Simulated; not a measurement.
# YTe: magnetic states

Aim, for YTe: make a base run at the listed cell, then find which magnetic order is lowest.

Method: DFT PBEsol, scalar-relativistic, plane waves, PAW.

## 1. The system as given

The structure is hexagonal, space group P-6m2 (No. 187). The conventional cell has a = 4.109 Å, b = 4.109 Å, c = 4.062 Å, α = 90.00°, β = 90.00°, γ = 120.00°. Around Y (site symmetry -6m2) lie 6 Te at 3.12 Å. Te (site symmetry -6m2) is surrounded by 6 Y at 3.12 Å.

Structure file:

```cif
data_structure
_symmetry_space_group_name_H-M 'P 1'
_symmetry_Int_Tables_number 1
_cell_length_a 4.1091
_cell_length_b 4.1091
_cell_length_c 4.0617
_cell_angle_alpha 90.000
_cell_angle_beta 90.000
_cell_angle_gamma 120.000
_cell_volume 59.39
loop_
_atom_site_label
_atom_site_type_symbol
_atom_site_fract_x
_atom_site_fract_y
_atom_site_fract_z
_atom_site_occupancy
Y1 Y 0.33333 0.66667 0.00000 1
Te1 Te 0.66667 0.33333 0.50000 1
```

The structure comes from the Materials Project (structure only); it is used as listed.

## 2. Quick check of gap, pressure and forces

Contents of input.yaml:

```yaml
crystal:
  lattice:
    - [4.1090938522, 0.0, 0.0]
    - [-2.0545469261, 3.5585796626, 0.0]
    - [0.0, 0.0, 4.06166601]
  atoms:
    - { symbol: "Y", position: [0.33333333, 0.66666667, 0.0], spin: 1.0 }
    - { symbol: Te, position: [0.66666667, 0.33333333, 0.5] }
basis:
  ecutwfc: 420
kpoints:
  mp_grid: { grid: [6, 6, 4] }
hamiltonian:
  xc: pbesol
scf:
  occupations: { method: gaussian, width: 0.1 }
output:
  forces: true
  stress: true
  eigenvalues: true
  populations: true
magnetization:
  spin_polarized: true
```

Command:

```bash
dft run input.yaml --threads 1 --pin off --max-ram 2560MiB --backend cpu --events-out ev --progress --plain --runs-dir out
```

The program printed (excerpt; [...] marks lines left out):

```text
[...]
the search or the solves at the SCF's close seem to have found levels that the self-consistency loop had missed (the run counts 1). By its estimate they hold under 1e-12 electrons; where the run keeps them, the occupations were computed again with them
SCF converged after 10 iterations
Magnetization: 0.7299 μB (13.8650 up, 13.1350 down)
Absolute magnetization: 0.7563 μB (∫|ρ↑−ρ↓|, with the PAW one-centre terms)
Spin contamination: 0.0036 ħ² per cell (⟨S²⟩ above its minimum at these occupations)
Per-site moments (μB) at R_I (Å): [(0.28633187495165735, 1.2881959668691598), (0.0021865957785167185, 1.2881959668691598)]
Free energy (F): -10699.317059 eV
[...]
E sigma→0 (E₀):  -10699.313965 eV
Entropy (-TS):   -0.006188 eV (-3.094 meV/atom)
Fermi energy:    10.905533 eV
[...]
--- Forces (eV/Å), atoms counted from 1 ---
  atom   1  Y      0.00000000     0.00000000     0.00000000
  atom   2  Te     0.00000000     0.00000000     0.00000000
[...]
--- Stress (GPa, compression-positive) ---
       -2.520361      -0.000000       0.000000
        0.000000      -2.520361       0.000000
        0.000000       0.000000      -3.274628
  P = ⅓ Tr σ = -2.7718 GPa (-27.718 kbar)
--- Band table (eV; the first three rows and the last of 42) ---
  k-point 0 ↑: bands = ["-32.3325", "-26.1708", "-26.1708", "-26.1656", "-26.1462", "-26.1462", "-12.3492", "-12.3492", "-12.3214", "-1.6260", "8.6389", "8.6389", "8.8362", "9.5489", "12.2095", "13.1821", "13.1821", "13.6821"]
[...]
--- Löwdin populations: 2 sites ---
  site symbol       q [e]    m [muB]
     0      Y     10.7592     0.6905
     1     Te     16.1277    -0.0192
  spilling = 0.004186 (of n_electrons = 27.000000)
```

Wall time 5.7 s (1 thread of Arm Neoverse V2, shared host); peak memory 0.35 GiB.

By site:

| atom | moment in the atom's sphere (μB) | Löwdin electrons |
| --- | --- | --- |
| Y1 | 0.29 | 10.76 |
| Te2 | 0.00 | 16.13 |

From the probe: pressure -2.8 GPa, largest force 0.00 eV/Å, gap on this mesh none (metal). By this gap the next run takes a mesh of 12×12×10.

## 3. Base run on a denser mesh

input.yaml, as its differences from that of step 2:

```diff
@@ -6,3 +6,3 @@
   atoms:
-    - { symbol: "Y", position: [0.33333333, 0.66666667, 0.0], spin: 1.0 }
+    - { symbol: "Y", position: [0.33333333, 0.66666667, 0.0], spin: 0.31 }
     - { symbol: Te, position: [0.66666667, 0.33333333, 0.5] }
@@ -11,3 +11,3 @@
 kpoints:
-  mp_grid: { grid: [6, 6, 4] }
+  mp_grid: { grid: [12, 12, 10] }
 hamiltonian:
```

Command:

```bash
dft run input.yaml --threads 1 --pin off --max-ram 2560MiB --backend cpu --events-out ev --progress --plain --runs-dir out
```

The program printed (excerpt; [...] marks lines left out):

```text
Warning: RAYON_NUM_THREADS=1 ignored (pool sized by the plan → 1); use --threads N
[...]
Pseudopotentials: kind: paw
Pseudopotential: Y, paw, valence charge 11, recommended cutoff 420 eV (normal), Y.paw
Pseudopotential: Te, paw, valence charge 16, recommended cutoff 420 eV (normal), Te.paw
Functional definition: PBEsol
[...]
Crystal: 2 atoms, lattice volume = 59.392 Å³
Basis set: ecut = 420 eV, 1177 PW (Γ), exchange–correlation on 60×60×60 points (8 copies of the dense FFT grid, shifted against one another)
Bands: 18, of which v1, the nominal top of the filled ones, is band 14 counted from 1 (13 counted from 0)
Symmetry: 12 space group operations
Space group: P-6m2 (ITA 187), of the structure as read, at distance tolerance 3.9e-5 Å
Magnetic group: BNS 187.209 (UNI 1439), of the structure as read, at distance tolerance 3.9e-5 Å
k-points: 114 of 1440 (time reversal used)
[...]
Free energy (F): -10699.315687 eV
[...]
E sigma→0 (E₀):  -10699.313042 eV
Entropy (-TS):   -0.005290 eV (-2.645 meV/atom)
Fermi energy:    10.890514 eV
[...]
--- Forces (eV/Å), atoms counted from 1 ---
  atom   1  Y      0.00000000     0.00000000     0.00000000
  atom   2  Te    -0.00000000     0.00000000     0.00000000
[...]
--- Stress (GPa, compression-positive) ---
       -2.551582       0.000000       0.000000
       -0.000000      -2.551582       0.000000
        0.000000       0.000000      -3.337993
  P = ⅓ Tr σ = -2.8137 GPa (-28.137 kbar)
--- Band table (eV; the first three rows and the last of 228) ---
  k-point 0 ↑: bands = ["-32.3292", "-26.1746", "-26.1746", "-26.1695", "-26.1497", "-26.1497", "-12.3460", "-12.3460", "-12.3146", "-1.6257", "8.6417", "8.6417", "8.8341", "9.5570", "12.2162", "13.1883", "13.1883", "13.6883"]
[...]
--- Löwdin populations: 2 sites ---
  site symbol       q [e]    m [muB]
     0      Y     10.7602     0.6608
     1     Te     16.1264    -0.0187
  spilling = 0.004202 (of n_electrons = 27.000000)
```

Run time: 34 s. Hardware: 1 thread of Arm Neoverse V2, shared host; peak memory 0.51 GiB.

By site:

| atom | moment in the atom's sphere (μB) | Löwdin electrons |
| --- | --- | --- |
| Y1 | 0.27 | 10.76 |
| Te2 | 0.00 | 16.13 |

Result: -5349.6565 eV/atom at zero smearing, pressure -2.81 GPa and no gap on the mesh. Site moments in spheres: Y +0.27 μB; cell moment 0.70 μB.

## 4. Start: no spin polarisation

Contents of input.yaml:

```yaml
crystal:
  lattice:
    - [4.1090938522, 0.0, 0.0]
    - [-2.0545469261, 3.5585796626, 0.0]
    - [0.0, 0.0, 4.06166601]
  atoms:
    - { symbol: "Y", position: [0.3333333333, 0.6666666667, 0.0] }
    - { symbol: Te, position: [0.6666666667, 0.3333333333, 0.5] }
basis:
  ecutwfc: 420
kpoints:
  mp_grid: { grid: [12, 12, 10] }
hamiltonian:
  xc: pbesol
scf:
  occupations: { method: gaussian, width: 0.1 }
  lower_state_search: "off"
output:
  forces: true
  stress: true
  eigenvalues: true
```

Command:

```bash
dft run input.yaml --threads 1 --pin off --max-ram 2560MiB --backend cpu --events-out ev --progress --plain --runs-dir out
```

The program printed (excerpt; [...] marks lines left out):

```text
Warning: RAYON_NUM_THREADS=1 ignored (pool sized by the plan → 1); use --threads N
[...]
Pseudopotentials: kind: paw
Pseudopotential: Y, paw, valence charge 11, recommended cutoff 420 eV (normal), Y.paw
Pseudopotential: Te, paw, valence charge 16, recommended cutoff 420 eV (normal), Te.paw
Functional definition: PBEsol
[...]
Crystal: 2 atoms, lattice volume = 59.392 Å³
Basis set: ecut = 420 eV, 1177 PW (Γ), exchange–correlation on 60×60×60 points (8 copies of the dense FFT grid, shifted against one another)
Bands: 18, of which v1, the nominal top of the filled ones, is band 14 counted from 1 (13 counted from 0)
Symmetry: 12 space group operations
Space group: P-6m2 (ITA 187), of the structure as read, at distance tolerance 3.9e-5 Å
k-points: 114 of 1440 (time reversal used)
[...]
SCF iter   1: F=—  HF=-10699.291434 eV  |F-HF|=—  |Δ(HF+E_count)|=         —  Δρ=4.42e-3  dr2=1.45e-2  ethr=1.77e-3  ⟨swp⟩=5.8  Hψ=10390  notcnv=0
[...]
SCF iter   7: F=-10699.287411 eV  HF=-10699.287411 eV  |F-HF|=1.20e-8  |Δ(HF+E_count)|=   1.76e-8  Δρ=4.71e-6  dr2=1.37e-8  ethr=3.70e-10  ⟨swp⟩=6.7  Hψ=8964  notcnv=0
[...]
SCF converged after 7 iterations
Free energy (F): -10699.287411 eV
[...]
E sigma→0 (E₀):  -10699.280712 eV
Entropy (-TS):   -0.013398 eV (-6.699 meV/atom)
Fermi energy:    10.859299 eV
[...]
--- Forces (eV/Å), atoms counted from 1 ---
  atom   1  Y      0.00000000     0.00000000     0.00000000
  atom   2  Te     0.00000000     0.00000000     0.00000000
[...]
--- Stress (GPa, compression-positive) ---
       -2.669145       0.000000       0.000000
        0.000000      -2.669145       0.000000
        0.000000       0.000000      -3.314543
  P = ⅓ Tr σ = -2.8843 GPa (-28.843 kbar)
--- Band table (eV; the first three rows and the last of 114) ---
  k-point 0: bands = ["-32.2728", "-26.1965", "-26.1965", "-26.1920", "-26.1745", "-26.1745", "-12.2628", "-12.2556", "-12.2556", "-1.6076", "8.7145", "8.7145", "8.8724", "9.8000", "12.4257", "13.2760", "13.2760", "13.8473"]
[...]
```

Run time: 9.4 s. Hardware: 1 thread of Arm Neoverse V2, shared host; peak memory 0.41 GiB.

Read-out: -5349.6404 eV/atom at zero smearing, pressure -2.88 GPa and no gap on the mesh.

## 5. Start: ferromagnetic

input.yaml, as its differences from that of step 4:

```diff
@@ -6,3 +6,3 @@
   atoms:
-    - { symbol: "Y", position: [0.3333333333, 0.6666666667, 0.0] }
+    - { symbol: "Y", position: [0.3333333333, 0.6666666667, 0.0], spin: 1.0 }
     - { symbol: Te, position: [0.6666666667, 0.3333333333, 0.5] }
@@ -21 +21,4 @@
   eigenvalues: true
+  populations: true
+magnetization:
+  spin_polarized: true
```

Command:

```bash
dft run input.yaml --threads 1 --pin off --max-ram 2560MiB --backend cpu --events-out ev --progress --plain --runs-dir out
```

The program printed (excerpt; [...] marks lines left out):

```text
Warning: RAYON_NUM_THREADS=1 ignored (pool sized by the plan → 1); use --threads N
[...]
Pseudopotentials: kind: paw
Pseudopotential: Y, paw, valence charge 11, recommended cutoff 420 eV (normal), Y.paw
Pseudopotential: Te, paw, valence charge 16, recommended cutoff 420 eV (normal), Te.paw
Functional definition: PBEsol
[...]
Crystal: 2 atoms, lattice volume = 59.392 Å³
Basis set: ecut = 420 eV, 1177 PW (Γ), exchange–correlation on 60×60×60 points (8 copies of the dense FFT grid, shifted against one another)
Bands: 18, of which v1, the nominal top of the filled ones, is band 14 counted from 1 (13 counted from 0)
Symmetry: 12 space group operations
Space group: P-6m2 (ITA 187), of the structure as read, at distance tolerance 3.9e-5 Å
Magnetic group: BNS 187.209 (UNI 1439), of the structure as read, at distance tolerance 3.9e-5 Å
k-points: 114 of 1440 (time reversal used)
[...]
Free energy (F): -10699.315687 eV
[...]
E sigma→0 (E₀):  -10699.313042 eV
Entropy (-TS):   -0.005289 eV (-2.645 meV/atom)
Fermi energy:    10.890518 eV
[...]
--- Forces (eV/Å), atoms counted from 1 ---
  atom   1  Y     -0.00000000     0.00000000     0.00000000
  atom   2  Te    -0.00000000     0.00000000     0.00000000
[...]
--- Stress (GPa, compression-positive) ---
       -2.551567       0.000000       0.000000
        0.000000      -2.551567       0.000000
        0.000000       0.000000      -3.337942
  P = ⅓ Tr σ = -2.8137 GPa (-28.137 kbar)
--- Band table (eV; the first three rows and the last of 228) ---
  k-point 0 ↑: bands = ["-32.3292", "-26.1746", "-26.1746", "-26.1695", "-26.1497", "-26.1497", "-12.3460", "-12.3460", "-12.3146", "-1.6257", "8.6417", "8.6417", "8.8341", "9.5570", "12.2162", "13.1883", "13.1883", "13.6883"]
[...]
--- Löwdin populations: 2 sites ---
  site symbol       q [e]    m [muB]
     0      Y     10.7601     0.6609
     1     Te     16.1264    -0.0187
  spilling = 0.004202 (of n_electrons = 27.000000)
```

Run time: 40 s. Hardware: 1 thread of Arm Neoverse V2, shared host; peak memory 0.5 GiB.

Result: -5349.6565 eV/atom at zero smearing, pressure -2.81 GPa and no gap on the mesh. Site moments in spheres: Y +0.27 μB; cell moment 0.70 μB.

## 6. Magnetic start: large parallel starting moments

input.yaml, as its differences from that of step 5:

```diff
@@ -6,3 +6,3 @@
   atoms:
-    - { symbol: "Y", position: [0.3333333333, 0.6666666667, 0.0], spin: 1.0 }
+    - { symbol: "Y", position: [0.3333333333, 0.6666666667, 0.0], spin: 2.5 }
     - { symbol: Te, position: [0.6666666667, 0.3333333333, 0.5] }
```

Command:

```bash
dft run input.yaml --threads 1 --pin off --max-ram 2560MiB --backend cpu --events-out ev --progress --plain --runs-dir out
```

The program printed (excerpt; [...] marks lines left out):

```text
Warning: RAYON_NUM_THREADS=1 ignored (pool sized by the plan → 1); use --threads N
[...]
Pseudopotentials: kind: paw
Pseudopotential: Y, paw, valence charge 11, recommended cutoff 420 eV (normal), Y.paw
Pseudopotential: Te, paw, valence charge 16, recommended cutoff 420 eV (normal), Te.paw
Functional definition: PBEsol
[...]
Crystal: 2 atoms, lattice volume = 59.392 Å³
Basis set: ecut = 420 eV, 1177 PW (Γ), exchange–correlation on 60×60×60 points (8 copies of the dense FFT grid, shifted against one another)
Bands: 19, of which v1, the nominal top of the filled ones, is band 14 counted from 1 (13 counted from 0)
Symmetry: 12 space group operations
Space group: P-6m2 (ITA 187), of the structure as read, at distance tolerance 3.9e-5 Å
Magnetic group: BNS 187.209 (UNI 1439), of the structure as read, at distance tolerance 3.9e-5 Å
k-points: 114 of 1440 (time reversal used)
[...]
Free energy (F): -10699.315687 eV
[...]
E sigma→0 (E₀):  -10699.313042 eV
Entropy (-TS):   -0.005290 eV (-2.645 meV/atom)
Fermi energy:    10.890512 eV
[...]
--- Forces (eV/Å), atoms counted from 1 ---
  atom   1  Y     -0.00000000     0.00000000     0.00000000
  atom   2  Te     0.00000000     0.00000000     0.00000000
[...]
--- Stress (GPa, compression-positive) ---
       -2.551562       0.000000       0.000000
        0.000000      -2.551562       0.000000
        0.000000       0.000000      -3.338009
  P = ⅓ Tr σ = -2.8137 GPa (-28.137 kbar)
--- Band table (eV; the first three rows and the last of 228) ---
  k-point 0 ↑: bands = ["-32.3293", "-26.1746", "-26.1746", "-26.1695", "-26.1497", "-26.1497", "-12.3460", "-12.3460", "-12.3146", "-1.6257", "8.6417", "8.6417", "8.8341", "9.5570", "12.2162", "13.1883", "13.1883", "13.6883", "13.6883"]
[...]
--- Löwdin populations: 2 sites ---
  site symbol       q [e]    m [muB]
     0      Y     10.7601     0.6609
     1     Te     16.1264    -0.0187
  spilling = 0.004202 (of n_electrons = 27.000000)
```

Run time: 39 s. Hardware: 1 thread of Arm Neoverse V2, shared host; peak memory 0.51 GiB.

Result: -5349.6565 eV/atom at zero smearing, pressure -2.81 GPa and no gap on the mesh. Site moments in spheres: Y +0.27 μB; cell moment 0.70 μB.

## 7. Magnetic start: antiferromagnetic, doubled cell, propagation vector (0, 0, 1/2)

Contents of input.yaml:

```yaml
crystal:
  lattice:
    - [4.1090938522, 0.0, 0.0]
    - [-2.0545469261, 3.5585796626, 0.0]
    - [0.0, 0.0, 8.12333202]
  atoms:
    - { symbol: "Y", position: [0.3333333333, 0.6666666667, 0.0], spin: 1.0 }
    - { symbol: Te, position: [0.6666666667, 0.3333333333, 0.25] }
    - { symbol: "Y", position: [0.3333333333, 0.6666666667, 0.5], spin: -1.0 }
    - { symbol: Te, position: [0.6666666667, 0.3333333333, 0.75] }
basis:
  ecutwfc: 420
kpoints:
  mp_grid: { grid: [12, 12, 5] }
hamiltonian:
  xc: pbesol
scf:
  occupations: { method: gaussian, width: 0.1 }
  lower_state_search: "off"
output:
  forces: true
  stress: true
  eigenvalues: true
  populations: true
magnetization:
  spin_polarized: true
```

Command:

```bash
dft run input.yaml --threads 1 --pin off --max-ram 2560MiB --backend cpu --events-out ev --progress --plain --runs-dir out
```

The program printed (excerpt; [...] marks lines left out):

```text
[...]
SCF converged after 23 iterations
Magnetization: 0.0000 μB (27.0000 up, 27.0000 down)
Absolute magnetization: 0.7426 μB (∫|ρ↑−ρ↓|, with the PAW one-centre terms)
Spin contamination: 0.3350 ħ² per cell (⟨S²⟩ above its minimum at these occupations)
Per-site moments (μB) at R_I (Å): [(0.14022762830547333, 1.2881959668691598), (3.564620225909607e-18, 1.2881959668691598), (-0.14022762830547333, 1.2881959668691598), (4.583568908778093e-19, 1.2881959668691598)]
Free energy (F): -21398.575863 eV
[...]
E sigma→0 (E₀):  -21398.563935 eV
Entropy (-TS):   -0.023857 eV (-5.964 meV/atom)
Fermi energy:    10.880500 eV
[...]
--- Forces (eV/Å), atoms counted from 1 ---
  atom   1  Y      0.00000000     0.00000000     0.00000000
  atom   2  Te    -0.00000000     0.00000000     0.00000000
  atom   3  Y      0.00000000     0.00000000     0.00000000
  atom   4  Te    -0.00000000     0.00000000    -0.00000000
[...]
--- Stress (GPa, compression-positive) ---
       -2.570885       0.000000       0.000000
       -0.000000      -2.570885       0.000000
        0.000000       0.000000      -3.267165
  P = ⅓ Tr σ = -2.8030 GPa (-28.030 kbar)
--- Band table (eV; the first three rows and the last of 114) ---
[...]
--- Löwdin populations: 4 sites ---
  site symbol       q [e]    m [muB]
     0      Y     10.7631     0.3633
     1     Te     16.1259    -0.0000
     2      Y     10.7631    -0.3633
     3     Te     16.1259    -0.0000
  spilling = 0.004112 (of n_electrons = 54.000000)
```

Run time: 68 s. Hardware: 1 thread of Arm Neoverse V2, shared host; peak memory 0.51 GiB.

Result: -5349.6410 eV/atom at zero smearing, pressure -2.80 GPa and no gap on the mesh. Site moments in spheres: Y +0.14, Y -0.14 μB; cell moment 0.00 μB.

## 8. Magnetic start: antiferromagnetic, doubled cell, propagation vector (0, 1/2, 0)

Contents of input.yaml:

```yaml
crystal:
  lattice:
    - [4.1090938522, 0.0, 0.0]
    - [-4.1090938522, 7.1171593251, 0.0]
    - [0.0, 0.0, 4.06166601]
  atoms:
    - { symbol: "Y", position: [0.3333333333, 0.3333333333, 0.0], spin: 1.0 }
    - { symbol: Te, position: [0.6666666667, 0.1666666667, 0.5] }
    - { symbol: "Y", position: [0.3333333333, 0.8333333333, 0.0], spin: -1.0 }
    - { symbol: Te, position: [0.6666666667, 0.6666666667, 0.5] }
basis:
  ecutwfc: 420
kpoints:
  mp_grid: { grid: [12, 6, 10] }
hamiltonian:
  xc: pbesol
scf:
  occupations: { method: gaussian, width: 0.1 }
  lower_state_search: "off"
output:
  forces: true
  stress: true
  eigenvalues: true
  populations: true
magnetization:
  spin_polarized: true
```

Command:

```bash
dft run input.yaml --threads 1 --pin off --max-ram 2560MiB --backend cpu --events-out ev --progress --plain --runs-dir out
```

The program printed (excerpt; [...] marks lines left out):

```text
Warning: RAYON_NUM_THREADS=1 ignored (pool sized by the plan → 1); use --threads N
[...]
Pseudopotentials: kind: paw
Pseudopotential: Y, paw, valence charge 11, recommended cutoff 420 eV (normal), Y.paw
Pseudopotential: Te, paw, valence charge 16, recommended cutoff 420 eV (normal), Te.paw
Functional definition: PBEsol
[...]
Crystal: 4 atoms, lattice volume = 118.784 Å³
Basis set: ecut = 420 eV, 2343 PW (Γ), exchange–correlation on 60×120×60 points (8 copies of the dense FFT grid, shifted against one another)
Bands: 34, of which v1, the nominal top of the filled ones, is band 27 counted from 1 (26 counted from 0)
Symmetry: 4 space group operations
Space group: Pmm2 (ITA 25), of the structure as read, at distance tolerance 4.9e-5 Å
Magnetic group: BNS 25.64 (UNI 162), of the structure as read, at distance tolerance 4.9e-5 Å
k-points: 150 of 720 (time reversal used)
[...]
Starting moments: Σ|m| = 2 μB on 2 of 4 sites
Starting magnetic order: antiferromagnet; a translation exchanges its spin sublattices: spin-degenerate at every k-point
[...]
WARN: the starting moments were not kept: the SCF closed with an absolute magnetisation of 1.4e-5 μB, where they sum to 2 μB in size (2 sites). That is at most 0.1 of that sum. Measured as dr2_m measures the in/out step, that magnetisation stands 1.1e-11 eV from none, at or under the [...]
Per-site moments (μB) at R_I (Å): [(-1.4779904723031468e-6, 1.2881959667890543), (2.681897394048733e-7, 1.2881959667890543), (1.4779904723031483e-6, 1.2881959667890546), (-2.681897394048737e-7, 1.2881959667890546)]
Free energy (F): -21398.574822 eV
[...]
E sigma→0 (E₀):  -21398.561424 eV
Entropy (-TS):   -0.026796 eV (-6.699 meV/atom)
Fermi energy:    10.859285 eV
[...]
--- Forces (eV/Å), atoms counted from 1 ---
  atom   1  Y      0.00000000     0.00000010     0.00000000
  atom   2  Te     0.00000000     0.00000241     0.00000000
  atom   3  Y      0.00000000     0.00000010     0.00000000
  atom   4  Te     0.00000000     0.00000241     0.00000000
[...]
--- Stress (GPa, compression-positive) ---
       -2.669185       0.000000       0.000000
        0.000000      -2.669183       0.000000
        0.000000       0.000000      -3.314548
  P = ⅓ Tr σ = -2.8843 GPa (-28.843 kbar)
--- Band table (eV; the first three rows and the last of 300) ---
[...]
--- Löwdin populations: 4 sites ---
  site symbol       q [e]    m [muB]
     0      Y     10.7637    -0.0000
     1     Te     16.1251     0.0000
     2      Y     10.7637     0.0000
     3     Te     16.1251    -0.0000
  spilling = 0.004121 (of n_electrons = 54.000000)
```

Caution: the run may have ended on a state that is not the lowest.

Wall time 2.5 min (1 thread of Arm Neoverse V2, shared host); peak memory 0.84 GiB.

Read-out: -5349.6404 eV/atom at zero smearing, pressure -2.88 GPa and no gap on the mesh. The moments have vanished. The log warns that the starting moments were lost.

(Continued in part 2 of 2.)
